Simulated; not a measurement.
# Molecular dynamics of Si₁₂AsO₂₄

input.yaml

```yaml
accuracy: low
crystal:
  lattice:
    - [-2.457483, 4.256486, 5.431301]
    - [4.914966, 0.0, 5.431301]
    - [4.914966, 8.512971, 0.0]
  atoms:
    - { symbol: Si, position: [-0.01123721, -0.0267406, 0.26510139] }
    - { symbol: Si, position: [0.57249776, 0.06834167, 0.98240847] }
    - { symbol: Si, position: [0.95388947, 0.3874337, 0.03007868] }
    - { symbol: O, position: [0.51599498, 0.240855, 1.06718424] }
    - { symbol: O, position: [0.17855627, 0.88960116, 0.33873439] }
    - { symbol: O, position: [0.52217224, 0.88297284, 0.1253396] }
    - { symbol: O, position: [0.0286936, 0.15921119, 0.121007] }
    - { symbol: O, position: [1.05587167, 0.53429067, 0.05631033] }
    - { symbol: O, position: [0.32844283, 0.58071517, 0.14738151] }
    - { symbol: Si, position: [0.01316801, -0.02064133, 0.76756183] }
    - { symbol: Si, position: [0.54799184, 0.12752805, 0.43114816] }
    - { symbol: Si, position: [0.94087384, 0.37656651, 0.52599835] }
    - { symbol: O, position: [0.50520647, 0.369133, 0.38640225] }
    - { symbol: O, position: [0.1893621, 0.94471853, 0.84732471] }
    - { symbol: O, position: [0.45888003, 1.06496991, 0.609091] }
    - { symbol: O, position: [0.04422431, 0.16070222, 0.6174317] }
    - { symbol: O, position: [0.96695739, 0.55582717, 0.57807591] }
    - { symbol: O, position: [0.3163234, 0.48713423, 0.63468402] }
    - { symbol: Si, position: [0.51432652, 0.48433563, 0.49761082] }
    - { symbol: Si, position: [0.09468281, 0.5800533, 0.19315712] }
    - { symbol: Si, position: [0.4127422, 0.89197385, 0.29807116] }
    - { symbol: O, position: [0.9610678, 0.7993117, 0.21122222] }
    - { symbol: O, position: [0.70817324, 0.37131315, 0.56499253] }
    - { symbol: O, position: [0.03718562, 0.41019929, 0.34718096] }
    - { symbol: O, position: [0.53641939, 0.70480295, 0.40190626] }
    - { symbol: O, position: [0.42224345, 0.07783153, 0.34749418] }
    - { symbol: O, position: [0.78706795, 0.03326098, 0.39076642] }
    - { symbol: Si, position: [0.52370382, 0.4689911, 0.03864716] }
    - { symbol: Si, position: [0.07785264, 0.56448544, 0.69481206] }
    - { symbol: Si, position: [0.40799904, 0.9972473, 0.78797426] }
    - { symbol: O, position: [1.02575517, 0.78740502, 0.71453258] }
    - { symbol: O, position: [0.71547727, 0.46626514, 0.08779024] }
    - { symbol: O, position: [0.0123825, 0.40442597, 0.85228912] }
    - { symbol: O, position: [0.58621067, 0.80589516, 0.83375565] }
    - { symbol: O, position: [0.42197219, 0.14880699, 0.87171931] }
    - { symbol: O, position: [0.80403585, 0.03321227, 0.88870599] }
    - { symbol: As, position: [0.54865768, 0.59622628, 0.78744581], spin: 1.0 }
magnetization:
  spin_polarized: true
basis:
  ecutwfc: 420.0
kpoints:
  mp_grid: { grid: [2, 2, 1] }
hamiltonian:
  xc: pbe
  pseudopotentials: { kind: paw, paw: { folder: soft_1 } }
scf:
  occupations: { method: fermi_dirac, width: 0.02 }
  lower_state_search: "off"
md:
  timestep: 1
  n_steps: 210
  ensemble: nve
  temperature: 1200.0
  initial_velocities: maxwell_boltzmann
  seed: 929982
```

Launched with:

```bash
$ dft run input.yaml --threads 4 --pin off --max-ram 10240MiB --backend cpu --events-out ev --progress --plain --runs-dir out
```

It starts from a partly relaxed structure (largest force component 0.15 eV/Å).

Output, in part (step lines):

```
md step     0: t =     0.00 fs  T =  1200.0 K  F+E_penalty+E_count = -26139.64554077 eV  E_kin = 5.584032 eV  conserved = -26134.06150882 eV  (14 SCF iters)
md step     1: t =     1.00 fs  T =  1179.9 K  F+E_penalty+E_count = -26139.55112877 eV  E_kin = 5.490401 eV  conserved = -26134.06072820 eV  (8 SCF iters)
md step     2: t =     2.00 fs  T =  1121.3 K  F+E_penalty+E_count = -26139.27647346 eV  E_kin = 5.217977 eV  conserved = -26134.05849666 eV  (8 SCF iters)
md step     3: t =     3.00 fs  T =  1032.0 K  F+E_penalty+E_count = -26138.85751853 eV  E_kin = 4.802468 eV  conserved = -26134.05505003 eV  (8 SCF iters)
md step     4: t =     4.00 fs  T =   923.8 K  F+E_penalty+E_count = -26138.34951595 eV  E_kin = 4.298689 eV  conserved = -26134.05082745 eV  (8 SCF iters)
md step     5: t =     5.00 fs  T =   810.9 K  F+E_penalty+E_count = -26137.81975897 eV  E_kin = 3.773284 eV  conserved = -26134.04647505 eV  (8 SCF iters)
md step     6: t =     6.00 fs  T =   708.0 K  F+E_penalty+E_count = -26137.33720826 eV  E_kin = 3.294444 eV  conserved = -26134.04276419 eV  (8 SCF iters)
md step     7: t =     7.00 fs  T =   627.5 K  F+E_penalty+E_count = -26136.96039821 eV  E_kin = 2.919988 eV  conserved = -26134.04040987 eV  (8 SCF iters)
[... lines left out ...]
```

The steps, from the saved trajectory:

```tsv
time (fs)	T (K)	potential energy less start (eV)	conserved less start (meV/atom)
0	1200	0.000	0.00
7	628	2.685	0.57
14	708	2.297	0.21
21	507	3.237	0.39
28	518	3.187	0.33
35	547	3.053	0.34
42	633	2.650	0.32
49	731	2.193	0.26
56	492	3.312	0.44
63	635	2.636	0.25
70	530	3.132	0.41
77	647	2.585	0.29
84	658	2.535	0.34
91	645	2.595	0.33
98	656	2.543	0.31
105	536	3.106	0.37
112	575	2.919	0.29
119	532	3.126	0.41
126	685	2.405	0.25
133	583	2.888	0.40
140	654	2.551	0.32
147	694	2.368	0.30
154	579	2.902	0.39
161	646	2.588	0.29
168	580	2.898	0.38
175	608	2.766	0.29
182	514	3.207	0.40
189	683	2.417	0.29
196	634	2.647	0.33
203	555	3.015	0.35
210	606	2.776	0.32
```

The run went to its last step. The conserved energy stayed within 0.59 meV per atom of its start (net change 0.32 meV per atom), so the integration is sound. Over the second half the temperature averaged 0.50 of the 1200 K drawn at the start: a run that starts near a minimum puts about half its kinetic energy into the potential. A run of 0.21 ps of so small a system gives no equilibrium averages. Limits of this set-up: coarse k mesh, a small cell, in which the defect meets its images, a typed lattice constant that wasn't relaxed here, low accuracy level.

Mean squared displacements from the first frame to the last, about the centre of mass: Si 0.12 Å², O 0.31 Å², As 0.06 Å².

Last frame:

```xyz
37
Lattice="-2.4575 4.2565 5.4313 4.9150 0.0000 5.4313 4.9150 8.5130 0.0000" Properties=species:S:1:pos:R:3
Si 1.302 2.034 -0.564
Si 3.879 10.728 3.610
Si -0.286 4.499 7.427
O 4.864 11.672 4.542
O 5.963 3.437 5.640
O 4.192 2.712 7.509
O 1.577 1.077 0.644
O -0.009 5.748 8.315
O 2.671 2.765 5.156
Si 3.679 6.886 -0.140
Si 1.407 5.755 3.357
Si 2.261 8.764 7.197
O 2.099 5.429 4.803
O 8.339 8.091 6.250
O 7.169 7.017 8.235
O 3.876 5.605 0.897
O 3.476 9.433 8.108
O 4.473 6.432 4.409
Si 3.378 6.117 5.641
Si 3.413 2.438 3.763
Si 5.068 3.844 6.887
O 2.327 5.852 9.510
O 2.864 7.480 6.353
O 3.811 3.829 3.058
O 4.115 5.089 6.526
O 1.285 4.491 2.430
O -0.096 6.253 3.646
Si 1.111 2.613 5.653
Si 5.850 6.462 3.699
Si 7.714 8.405 7.707
O 4.752 10.667 9.989
O 1.006 3.657 6.946
O 5.933 7.896 2.762
O 6.487 9.470 7.621
O 3.772 9.085 3.444
O 2.461 11.231 4.271
As 5.560 8.930 6.037
```

The run took 34 min on 4 threads of Arm Neoverse V1, on a shared host, peak memory 1.5 GiB.
